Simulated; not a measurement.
# GaP: an internal coordinate against the cell

Aim: map the energy of GaP (P6_3mc, No. 186; 4 atoms in the cell) over two coordinates, and find its wells, ridges and stiffness.

Computed with an electronic-structure code (DFT PBE, scalar-relativistic, plane waves, PAW, unless a step's input says otherwise).

19 further runs of the same task are left out: 19 set aside as unsound or not needed.

### Step 1. Starting point

It takes space group P6_3mc (No. 186, hexagonal). Conventional cell: a = 3.881 Å, b = 3.881 Å, c = 6.394 Å, α = 90.00°, β = 90.00°, γ = 120.00°. Ga (site symmetry 3m) has 4 P at 2.38 to 2.39 Å as nearest neighbours. Around P (site symmetry 3m) lie 4 Ga at 2.38 to 2.39 Å.

Coordinates:

```cif
data_structure
_symmetry_space_group_name_H-M 'P6_3mc'
_symmetry_Int_Tables_number 186
_cell_length_a 3.8815
_cell_length_b 3.8815
_cell_length_c 6.3943
_cell_angle_alpha 90.000
_cell_angle_beta 90.000
_cell_angle_gamma 120.000
_cell_volume 83.43
loop_
_atom_site_label
_atom_site_type_symbol
_atom_site_symmetry_multiplicity
_atom_site_Wyckoff_symbol
_atom_site_fract_x
_atom_site_fract_y
_atom_site_fract_z
_atom_site_occupancy
Ga1 Ga 2 b 0.66667 0.33333 0.49995 1
P1 P 2 b 0.66667 0.33333 0.87405 1
```

It goes back to an entry of the Materials Project, which need not be the stable form.

This cell was relaxed beforehand with the same method: volume 20.86 Å³/atom, gap on the mesh 1.29 eV.

### Step 2. Plan of the scan

Atoms count from 1 in the order of the input.

The energy is mapped over a free internal coordinate and the cell.

- shift of Ga1 along [0 0 1], its symmetry partners moved as symmetry demands (measured in the relaxed cell): 7 values from −0.286 to 0.286 Å
- volume per atom at fixed shape: 7 values from 17.94 to 23.78 Å³

Nothing else is relaxed (all other coordinates fixed). Energies count from the relaxed crystal. Points are written as (first, second).

Below, 8 of the grid's runs; all are launched alike.

### Step 3. The run at (0.286 Å, 17.94 Å³)

Contents of input.yaml:

```yaml
crystal:
  lattice:
    - [3.6911557635, 0.0, 0.0]
    - [-1.8455778817, 3.1966346605, 0.0]
    - [0.0, 0.0, 6.0807118385]
  atoms:
    - { symbol: Ga, position: [0.6666666667, 0.3333333333, 0.5446778467] }
    - { symbol: Ga, position: [0.3333333333, 0.6666666667, 1.0446778467] }
    - { symbol: P, position: [0.6666666667, 0.3333333333, 0.8740497316] }
    - { symbol: P, position: [0.3333333333, 0.6666666667, 0.3740497316] }
basis:
  ecutwfc: 420
kpoints:
  mp_grid: { grid: [9, 9, 4] }
hamiltonian:
  xc: pbe
  pseudopotentials: { kind: paw, paw: { folder: soft_1 } }
scf:
  occupations: { method: gaussian, width: 0.05 }
output:
  forces: true
  stress: true
  eigenvalues: true
```

Started as:

```bash
$ dft run input.yaml --threads 1 --pin off --max-ram 2048MiB --backend cpu --events-out ev --progress --plain --runs-dir out
```

Output, cut to the lines that bear on the results:

```text
Warning: RAYON_NUM_THREADS=1 ignored (pool sized by the plan → 1); use --threads N
[...]
Pseudopotentials: kind: paw
Pseudopotential: Ga, paw, valence charge 13, recommended cutoff 420 eV (normal), <dir>
Pseudopotential: P, paw, valence charge 5, recommended cutoff 420 eV (normal), <dir>
Functional definition: PBE
[...]
Crystal: 4 atoms, lattice volume = 71.748 Å³
Basis set: ecut = 420 eV, 1389 PW (Γ), exchange–correlation on 50×50×90 points (8 copies of the dense FFT grid, shifted against one another)
Bands: 22, of which v1, the nominal top of the filled ones, is band 18 counted from 1 (17 counted from 0)
Symmetry: 12 space group operations
Space group: P63mc (ITA 186), of the structure as read, at distance tolerance 4.2e-5 Å
k-points: 36 of 324 (time reversal used)
[...]
SCF iter   1: F=—  HF=-9077.685194 eV  |F-HF|=—  |Δ(HF+E_count)|=         —  Δρ=5.11e-2  dr2=1.75e0  ethr=3.10e-3  ⟨swp⟩=6.9  Hψ=4157  notcnv=0
[...]
SCF iter   8: F=-9077.244691 eV  HF=-9077.244691 eV  |F-HF|=9.05e-8  |Δ(HF+E_count)|=   2.14e-6  Δρ=7.68e-6  dr2=4.66e-8  ethr=2.78e-10  ⟨swp⟩=8.2  Hψ=4120  notcnv=0
[...]
SCF converged after 8 iterations
Free energy (F): -9077.244691 eV
[...]
E sigma→0 (E₀):  -9077.244691 eV
Fermi energy:    9.422098 eV
[...]
--- Forces (eV/Å), atoms counted from 1 ---
  atom   1  Ga     0.00000000     0.00000000    -5.75598404
  atom   2  Ga     0.00000000    -0.00000000    -5.75598404
  atom   3  P     -0.00000000    -0.00000000     5.75599536
  atom   4  P     -0.00000000     0.00000000     5.75599536
[...]
--- Stress (GPa, compression-positive) ---
        7.503689      -0.000000      -0.000000
       -0.000000       7.503689       0.000000
       -0.000000       0.000000      48.139343
  P = ⅓ Tr σ = 21.0489 GPa (210.489 kbar)
--- Band table (eV; the first three rows and the last of 36) ---
  k-point 0: bands = ["-6.5969", "-6.5876", "-6.2826", "-6.2826", "-6.2276", "-6.2276", "-6.1820", "-6.1820", "-6.1749", "-6.1749", "-4.7008", "-1.9978", "0.3345", "7.4118", "7.4118", "7.5476", "9.1999", "9.1999", "11.0129", "11.6144", "12.2902", "12.2903"]
[...]
```

Run time: 13 s. Hardware: 1 thread of Arm Neoverse N1, shared host; peak memory 0.34 GiB.

Energy on the map's scale: 462 meV/atom.

### Step 4. The run at (−0.286 Å, 19.88 Å³)

Contents of input.yaml:

```yaml
crystal:
  lattice:
    - [3.8201494591, 0.0, 0.0]
    - [-1.9100747295, 3.3083464778, 0.0]
    - [0.0, 0.0, 6.293212622]
  atoms:
    - { symbol: Ga, position: [0.6666666667, 0.3333333333, 0.4552226901] }
    - { symbol: Ga, position: [0.3333333333, 0.6666666667, 0.9552226901] }
    - { symbol: P, position: [0.6666666667, 0.3333333333, 0.8740497316] }
    - { symbol: P, position: [0.3333333333, 0.6666666667, 0.3740497316] }
basis:
  ecutwfc: 420
kpoints:
  mp_grid: { grid: [9, 9, 4] }
hamiltonian:
  xc: pbe
  pseudopotentials: { kind: paw, paw: { folder: soft_1 } }
scf:
  occupations: { method: gaussian, width: 0.05 }
output:
  forces: true
  stress: true
  eigenvalues: true
```

Started as:

```bash
$ dft run input.yaml --threads 1 --pin off --max-ram 2048MiB --backend cpu --events-out ev --progress --plain --runs-dir out
```

Output, cut to the lines that bear on the results:

```text
[...]
SCF converged after 8 iterations
Free energy (F): -9078.462498 eV
[...]
E sigma→0 (E₀):  -9078.462498 eV
Fermi energy:    8.070609 eV
[...]
--- Forces (eV/Å), atoms counted from 1 ---
  atom   1  Ga     0.00000000    -0.00000000     1.63809186
  atom   2  Ga     0.00000000     0.00000000     1.63809186
  atom   3  P      0.00000000     0.00000000    -1.63811930
  atom   4  P     -0.00000000    -0.00000000    -1.63811930
[...]
--- Stress (GPa, compression-positive) ---
        9.874928       0.000000      -0.000000
       -0.000000       9.874928       0.000000
        0.000000       0.000000      -0.506815
  P = ⅓ Tr σ = 6.4143 GPa (64.143 kbar)
--- Band table (eV; the first three rows and the last of 36) ---
  k-point 0: bands = ["-7.5163", "-7.4272", "-7.4138", "-7.4138", "-7.4064", "-7.4064", "-7.3026", "-7.3026", "-7.2813", "-7.2813", "-5.3514", "-3.5563", "1.4887", "5.9334", "5.9334", "6.9485", "6.9485", "7.8848", "8.2564", "9.5168", "11.0496", "11.0496"]
[...]
```

Run time: 12 s. Hardware: 1 thread of Arm Neoverse N1, shared host; peak memory 0.31 GiB.

Energy on the map's scale: 157 meV/atom.

### Step 5. Point (−0.095 Å, 19.88 Å³)

input.yaml: that of step 4 with these lines changed.

```diff
@@ -6,4 +6,4 @@
   atoms:
-    - { symbol: Ga, position: [0.6666666667, 0.3333333333, 0.4552226901] }
-    - { symbol: Ga, position: [0.3333333333, 0.6666666667, 0.9552226901] }
+    - { symbol: Ga, position: [0.6666666667, 0.3333333333, 0.4850462887] }
+    - { symbol: Ga, position: [0.3333333333, 0.6666666667, 0.9850462887] }
     - { symbol: P, position: [0.6666666667, 0.3333333333, 0.8740497316] }
```

Started as:

```bash
$ dft run input.yaml --threads 1 --pin off --max-ram 2048MiB --backend cpu --events-out ev --progress --plain --runs-dir out
```

Output, cut to the lines that bear on the results:

```text
[...]
SCF converged after 8 iterations
Free energy (F): -9078.958876 eV
[...]
E sigma→0 (E₀):  -9078.958876 eV
Fermi energy:    8.063059 eV
[...]
--- Forces (eV/Å), atoms counted from 1 ---
  atom   1  Ga    -0.00000000    -0.00000000     0.83468032
  atom   2  Ga     0.00000000     0.00000000     0.83468032
  atom   3  P      0.00000000     0.00000000    -0.83470085
  atom   4  P     -0.00000000    -0.00000000    -0.83470085
[...]
--- Stress (GPa, compression-positive) ---
        6.098486       0.000000       0.000000
       -0.000000       6.098486       0.000000
       -0.000000       0.000000       1.422278
  P = ⅓ Tr σ = 4.5397 GPa (45.397 kbar)
--- Band table (eV; the first three rows and the last of 36) ---
  k-point 0: bands = ["-7.3760", "-7.2878", "-7.2878", "-7.2793", "-7.2753", "-7.2753", "-7.1894", "-7.1894", "-7.1679", "-7.1679", "-5.3463", "-3.3455", "0.8915", "6.0650", "6.0650", "7.2410", "7.2410", "7.5202", "8.6059", "9.4189", "11.0522", "11.0522"]
[...]
```

It took 13 s on 1 thread of Arm Neoverse N1, shared host; peak memory 0.31 GiB.

Energy on the map's scale: 33 meV/atom.

### Step 6. Point (−0.095 Å, 21.83 Å³)

input.yaml: that of step 5 with these lines changed.

```diff
@@ -2,5 +2,5 @@
   lattice:
-    - [3.8201494591, 0.0, 0.0]
-    - [-1.9100747295, 3.3083464778, 0.0]
-    - [0.0, 0.0, 6.293212622]
+    - [3.9409746949, 0.0, 0.0]
+    - [-1.9704873474, 3.4129842014, 0.0]
+    - [0.0, 0.0, 6.4922569021]
   atoms:
```

Started as:

```bash
$ dft run input.yaml --threads 1 --pin off --max-ram 2048MiB --backend cpu --events-out ev --progress --plain --runs-dir out
```

Output, cut to the lines that bear on the results:

```text
Warning: RAYON_NUM_THREADS=1 ignored (pool sized by the plan → 1); use --threads N
[...]
Pseudopotentials: kind: paw
Pseudopotential: Ga, paw, valence charge 13, recommended cutoff 420 eV (normal), <dir>
Pseudopotential: P, paw, valence charge 5, recommended cutoff 420 eV (normal), <dir>
Functional definition: PBE
[...]
Crystal: 4 atoms, lattice volume = 87.324 Å³
Basis set: ecut = 420 eV, 1737 PW (Γ), exchange–correlation on 54×54×90 points (8 copies of the dense FFT grid, shifted against one another)
Bands: 22, of which v1, the nominal top of the filled ones, is band 18 counted from 1 (17 counted from 0)
Symmetry: 12 space group operations
Space group: P63mc (ITA 186), of the structure as read, at distance tolerance 4.4e-5 Å
k-points: 36 of 324 (time reversal used)
[...]
SCF iter   1: F=—  HF=-9079.258191 eV  |F-HF|=—  |Δ(HF+E_count)|=         —  Δρ=4.39e-2  dr2=1.34e0  ethr=3.10e-3  ⟨swp⟩=6.7  Hψ=4150  notcnv=0
[...]
SCF iter   8: F=-9078.986023 eV  HF=-9078.986023 eV  |F-HF|=7.89e-8  |Δ(HF+E_count)|=   5.22e-6  Δρ=6.30e-6  dr2=3.12e-8  ethr=2.78e-10  ⟨swp⟩=6.1  Hψ=4629  notcnv=0
[...]
SCF converged after 8 iterations
Free energy (F): -9078.986023 eV
[...]
E sigma→0 (E₀):  -9078.986023 eV
Fermi energy:    6.782696 eV
[...]
--- Forces (eV/Å), atoms counted from 1 ---
  atom   1  Ga     0.00000000     0.00000000     0.66259585
  atom   2  Ga     0.00000000    -0.00000000     0.66259585
  atom   3  P      0.00000000    -0.00000000    -0.66260674
  atom   4  P     -0.00000000     0.00000000    -0.66260674
[...]
--- Stress (GPa, compression-positive) ---
       -1.975144       0.000000       0.000000
        0.000000      -1.975144       0.000000
        0.000000       0.000000      -4.437574
  P = ⅓ Tr σ = -2.7960 GPa (-27.960 kbar)
--- Band table (eV; the first three rows and the last of 36) ---
[... band rows left out ...]
[...]
```

Wall time 14 s (1 thread of Arm Neoverse N1, shared host); peak memory 0.32 GiB.

Energy on the map's scale: 26 meV/atom.

### Step 7. Point (−0.286 Å, 21.83 Å³)

input.yaml: that of step 6 with these lines changed.

```diff
@@ -6,4 +6,4 @@
   atoms:
-    - { symbol: Ga, position: [0.6666666667, 0.3333333333, 0.4850462887] }
-    - { symbol: Ga, position: [0.3333333333, 0.6666666667, 0.9850462887] }
+    - { symbol: Ga, position: [0.6666666667, 0.3333333333, 0.4552226901] }
+    - { symbol: Ga, position: [0.3333333333, 0.6666666667, 0.9552226901] }
     - { symbol: P, position: [0.6666666667, 0.3333333333, 0.8740497316] }
@@ -23 +23,5 @@
   eigenvalues: true
+  write_density: true
+  write_potential: true
+  elf: true
+  volumetric_format: npy
```

Started as:

```bash
$ dft run input.yaml --threads 1 --pin off --max-ram 2048MiB --backend cpu --events-out ev --progress --plain --runs-dir out
```

Output:

```text
Warning: RAYON_NUM_THREADS=1 ignored (pool sized by the plan → 1); use --threads N
Engine: dft, aarch64-unknown-linux-gnu
Pseudopotentials: kind: paw
Pseudopotential: Ga, paw, valence charge 13, recommended cutoff 420 eV (normal), <dir>
Pseudopotential: P, paw, valence charge 5, recommended cutoff 420 eV (normal), <dir>
Functional definition: PBE
  parameter kappa = 0.804
  parameter beta = 0.06672455060314922
  exchange = pbe_x(kappa = kappa, mu = beta*pi^2/3)
  correlation = pbe_c(beta = beta)
Crystal: 4 atoms, lattice volume = 87.324 Å³
Basis set: ecut = 420 eV, 1737 PW (Γ), exchange–correlation on 54×54×90 points (8 copies of the dense FFT grid, shifted against one another)
Bands: 22, of which v1, the nominal top of the filled ones, is band 18 counted from 1 (17 counted from 0)
Symmetry: 12 space group operations
Space group: P63mc (ITA 186), of the structure as read, at distance tolerance 4.4e-5 Å
k-points: 36 of 324 (time reversal used)
Non-local potential: Ga, projectors of the file, l = 0: 2, l = 1: 2, l = 2: 3, l = 3: 1
Non-local potential: P, projectors of the file, l = 0: 2, l = 1: 2, l = 2: 1
PAW form: soft (Blöchl's): semilocal exchange-correlation on the pseudo side does not see the compensation charge
PAW one-centre angular grid: Ga, 590 points (default); XC on 64 Gauss nodes
PAW one-centre angular grid: P, 110 points (default); XC on 64 Gauss nodes
Initial density: superposition of atomic densities (chi_scale 0.1, normalization cell, long waves kept (reshape's long-wave potential 0.00 eV rms))
Initial wavefunctions: pseudopotential atomic-orbital guess
Functional: x = pbe(κ = 0.804, μ = 0.2195149727645171), c = pbe(β = 0.06672455060314922)
SCF iter   1: F=—  HF=-9078.882327 eV  |F-HF|=—  |Δ(HF+E_count)|=         —  Δρ=4.42e-2  dr2=1.44e0  ethr=3.10e-3  ⟨swp⟩=6.6  Hψ=4130  notcnv=0
preconditioner: auto → Resta (q_TF=auto, 2.354 Å⁻¹)  ε∞=4.1  [insulator: Δε(μ)=0.352 eV  Ē_g=13.452 eV  σ=0.050 eV  W_gap=1.00  n_scr=22 (ndim 8)  ℏωp=23.8 eV  f_vac=0.000  D(μ)=0.00/eV (n_scr^D=0)  ε∞_Penn≈4.1]
SCF iter   2: F=—  HF=-9078.616434 eV  |F-HF|=—  |Δ(HF+E_count)|=   2.66e-1  Δρ=2.48e-2  dr2=3.84e-1  ethr=3.10e-3  ⟨swp⟩=2.0  Hψ=1224  notcnv=0
SCF iter   3: F=—  HF=-9078.577044 eV  |F-HF|=—  |Δ(HF+E_count)|=   3.94e-2  Δρ=4.82e-3  dr2=2.44e-2  ethr=1.07e-3  ⟨swp⟩=3.0  Hψ=1585  notcnv=0
SCF iter   4: F=—  HF=-9078.568048 eV  |F-HF|=—  |Δ(HF+E_count)|=   9.00e-3  Δρ=2.17e-3  dr2=6.12e-3  ethr=6.79e-5  ⟨swp⟩=2.0  Hψ=1584  notcnv=0
SCF iter   5: F=—  HF=-9078.568492 eV  |F-HF|=—  |Δ(HF+E_count)|=   4.45e-4  Δρ=9.03e-4  dr2=1.00e-3  ethr=1.70e-5  ⟨swp⟩=2.0  Hψ=1519  notcnv=0
SCF iter   6: F=—  HF=-9078.569954 eV  |F-HF|=—  |Δ(HF+E_count)|=   1.46e-3  Δρ=1.22e-4  dr2=1.92e-5  ethr=2.78e-6  ⟨swp⟩=2.0  Hψ=1132  notcnv=0
SCF iter   7: F=—  HF=-9078.570014 eV  |F-HF|=—  |Δ(HF+E_count)|=   5.95e-5  Δρ=3.94e-5  dr2=1.41e-6  ethr=5.34e-8  ⟨swp⟩=3.0  Hψ=1634  notcnv=0
SCF iter   8: F=-9078.570019 eV  HF=-9078.570019 eV  |F-HF|=8.88e-8  |Δ(HF+E_count)|=   5.61e-6  Δρ=6.74e-6  dr2=3.19e-8  ethr=2.78e-10  ⟨swp⟩=11.6  Hψ=6969  notcnv=0
SCF 1 converged in 8 iterations: F = -9078.570019 eV  dr2 = 3.19e-8
  Residual-converged pass: ⟨swp⟩=1.1  Hψ=941  notcnv=0  max |occ|·‖R‖ = 7.1e-9 eV (tolerance 1.0e-8 eV)  dr2=3.19e-8  dr2_onsite=2.92e-8  max |Δocc| = 6.5e-11
SCF converged after 8 iterations
Free energy (F): -9078.570019 eV
Harris-Foulkes:  -9078.570019 eV  (|F-HF|=8.88e-8)
Internal energy: -9078.569865 eV  (E = F + TS)
E sigma→0 (E₀):  -9078.569942 eV
Entropy (-TS):   -0.000154 eV (-0.039 meV/atom)
Fermi energy:    6.751451 eV
--- Per-component energies (eV) ---
  E_band       = -147.101704
  E_kinetic    = 358.013963
  E_local      = -3469.090541  (includes V_loc(G=0)·N_el)
  E_nonlocal   = -120.994421
  E_hartree    = 2073.509423
  E_xc         = -270.879919
  E_vxc        = -231.887262  (∫ρ·V_xc dr)
  E_paw        = -5099.789050  (= ΣΔE_a)
  E_vpaw       = -830.163261  (= ΣTr[D̂ρ^β])
  E_aug_tail   = -0.000423  (compensation charges beyond the density's cutoff)
  E_ewald      = -2549.338897
  E_smearing   = -0.000154  (= −TS)
  E_closure    = 0.000000  (closes the sum)
  Σ components = -9078.570019   (vs F -9078.570019, Δ=0.00e0)
--- Forces (eV/Å), atoms counted from 1 ---
  atom   1  Ga     0.00000000     0.00000000     1.34478549
  atom   2  Ga     0.00000000    -0.00000000     1.34478549
  atom   3  P      0.00000000    -0.00000000    -1.34478917
  atom   4  P     -0.00000000     0.00000000    -1.34478917
  max |Σ_I F_I| component: 7.37e-6 eV/Å
--- Stress (GPa, compression-positive) ---
        0.223933       0.000000       0.000000
       -0.000000       0.223933       0.000000
        0.000000       0.000000      -4.442904
  P = ⅓ Tr σ = -1.3317 GPa (-13.317 kbar)
--- Band table (eV; the first three rows and the last of 36) ---
  k-point 0: bands = ["-8.4855", "-8.4240", "-8.4053", "-8.4053", "-8.3986", "-8.3986", "-8.3298", "-8.3298", "-8.3157", "-8.3157", "-5.8352", "-4.3176", "0.9086", "4.9160", "4.9160", "5.7994", "5.7994", "6.7283", "6.7728", "7.6051", "9.9571", "9.9571"]
  k-point 1: bands = ["-8.4767", "-8.4333", "-8.4046", "-8.4046", "-8.3999", "-8.3999", "-8.3275", "-8.3275", "-8.3175", "-8.3175", "-5.6703", "-4.6287", "1.5671", "5.0280", "5.0280", "5.1352", "5.6489", "5.6489", "6.9704", "8.1474", "10.0949", "10.0949"]
  k-point 2: bands = ["-8.4553", "-8.4553", "-8.4025", "-8.4025", "-8.4025", "-8.4025", "-8.3222", "-8.3222", "-8.3222", "-8.3222", "-5.2145", "-5.2145", "3.1569", "3.1569", "5.3196", "5.3196", "5.3196", "5.3196", "7.5347", "7.5347", "10.4888", "10.4888"]
  k-point 35: bands = ["-8.4751", "-8.4751", "-8.3717", "-8.3717", "-8.3714", "-8.3714", "-8.3282", "-8.3282", "-8.3235", "-8.3235", "-3.3070", "-3.3070", "-0.3917", "-0.3917", "2.3287", "2.3287", "5.2439", "5.2439", "8.6101", "8.6101", "11.5749", "11.5749"]
```

Run time: 19 s. Hardware: 1 thread of Arm Neoverse N1, shared host; peak memory 0.32 GiB.

Density in a lattice plane of the grid's cell (edges 3.94 and 6.49 Å, at 0.333 of the third edge), which holds Ga and P.

Ten even steps from '0' (0.03 e/Å³) to '9' (38.98 e/Å³):
```
00000000000000
00000000000000
00000000000000
00000000000000
00000000000000
00000000000000
00000000000000
00000000000000
00000000000000
00000000143000
00000000397100
00000000132000
00000000000000
00000000000000
00000000000000
00000000000000
00000000000000
00000000000000
00000000000000
00000000000000
```
Columns run along the first of these edges and rows up along the second, over one cell in 14 and 20 even steps from the bottom left corner. Atoms in the plane (fractional): Ga at (0.67, 0.46), P at (0.67, 0.87).

ELF in the same plane.

Ten even steps from '0' (0.00) to '9' (0.90):
```
63234789634798
74235798200498
64235787200388
53123688755787
31012479999986
10001258999874
10000135566542
11111122222222
33333322211222
55555432000123
67667531000024
77677642100124
66667642222235
56666542222234
34554321111122
23332110000001
11221100000000
11111122343321
32222356777764
53223678888887
```
Columns run along the first of these edges and rows up along the second, over one cell in 14 and 20 even steps from the bottom left corner. Atoms in the plane (fractional): Ga at (0.67, 0.46), P at (0.67, 0.87).

Both are smooth fields of the valence electrons: close to the nuclei they are not physical.

The highest ELF values outside the cores: 0.92 on the P–Ga line, 1.1 Å from P.

On the map this point reads 130 meV/atom.

### Step 8. Grid point (−0.191 Å, 19.88 Å³)

Contents of input.yaml:

```yaml
crystal:
  lattice:
    - [3.8201494591, 0.0, 0.0]
    - [-1.9100747295, 3.3083464778, 0.0]
    - [0.0, 0.0, 6.293212622]
  atoms:
    - { symbol: Ga, position: [0.6666666667, 0.3333333333, 0.4701266699] }
    - { symbol: Ga, position: [0.3333333333, 0.6666666667, 0.9701266699] }
    - { symbol: P, position: [0.6666666667, 0.3333333333, 0.8740497316] }
    - { symbol: P, position: [0.3333333333, 0.6666666667, 0.3740497316] }
basis:
  ecutwfc: 420
kpoints:
  mp_grid: { grid: [9, 9, 4] }
hamiltonian:
  xc: pbe
  pseudopotentials: { kind: paw, paw: { folder: soft_1 } }
scf:
  occupations: { method: gaussian, width: 0.05 }
output:
  forces: true
  stress: true
  eigenvalues: true
```

Started as:

```bash
$ dft run input.yaml --threads 1 --pin off --max-ram 2048MiB --backend cpu --events-out ev --progress --plain --runs-dir out
```

Output, cut to the lines that bear on the results:

```text
Warning: RAYON_NUM_THREADS=1 ignored (pool sized by the plan → 1); use --threads N
[...]
Pseudopotentials: kind: paw
Pseudopotential: Ga, paw, valence charge 13, recommended cutoff 420 eV (normal), <dir>
Pseudopotential: P, paw, valence charge 5, recommended cutoff 420 eV (normal), <dir>
Functional definition: PBE
[...]
Crystal: 4 atoms, lattice volume = 79.536 Å³
Basis set: ecut = 420 eV, 1545 PW (Γ), exchange–correlation on 54×54×90 points (8 copies of the dense FFT grid, shifted against one another)
Bands: 22, of which v1, the nominal top of the filled ones, is band 18 counted from 1 (17 counted from 0)
Symmetry: 12 space group operations
Space group: P63mc (ITA 186), of the structure as read, at distance tolerance 4.3e-5 Å
k-points: 36 of 324 (time reversal used)
[...]
SCF iter   1: F=—  HF=-9079.085014 eV  |F-HF|=—  |Δ(HF+E_count)|=         —  Δρ=4.74e-2  dr2=1.50e0  ethr=3.10e-3  ⟨swp⟩=6.7  Hψ=4176  notcnv=0
[...]
SCF iter   8: F=-9078.748015 eV  HF=-9078.748015 eV  |F-HF|=8.34e-8  |Δ(HF+E_count)|=   4.99e-6  Δρ=7.75e-6  dr2=3.62e-8  ethr=2.78e-10  ⟨swp⟩=6.0  Hψ=4413  notcnv=0
[...]
SCF converged after 8 iterations
Free energy (F): -9078.748015 eV
[...]
E sigma→0 (E₀):  -9078.748015 eV
Fermi energy:    8.084817 eV
[...]
--- Forces (eV/Å), atoms counted from 1 ---
  atom   1  Ga    -0.00000000    -0.00000000     1.36553102
  atom   2  Ga    -0.00000000     0.00000000     1.36553102
  atom   3  P      0.00000000     0.00000000    -1.36555773
  atom   4  P     -0.00000000    -0.00000000    -1.36555773
[...]
--- Stress (GPa, compression-positive) ---
        8.066618       0.000000       0.000000
       -0.000000       8.066618       0.000000
        0.000000       0.000000      -0.021162
  P = ⅓ Tr σ = 5.3707 GPa (53.707 kbar)
--- Band table (eV; the first three rows and the last of 36) ---
[... band rows left out ...]
[...]
```

It took 13 s on 1 thread of Arm Neoverse N1, shared host; peak memory 0.31 GiB.

Energy on the map's scale: 86 meV/atom.

[end of part 1 of 2]
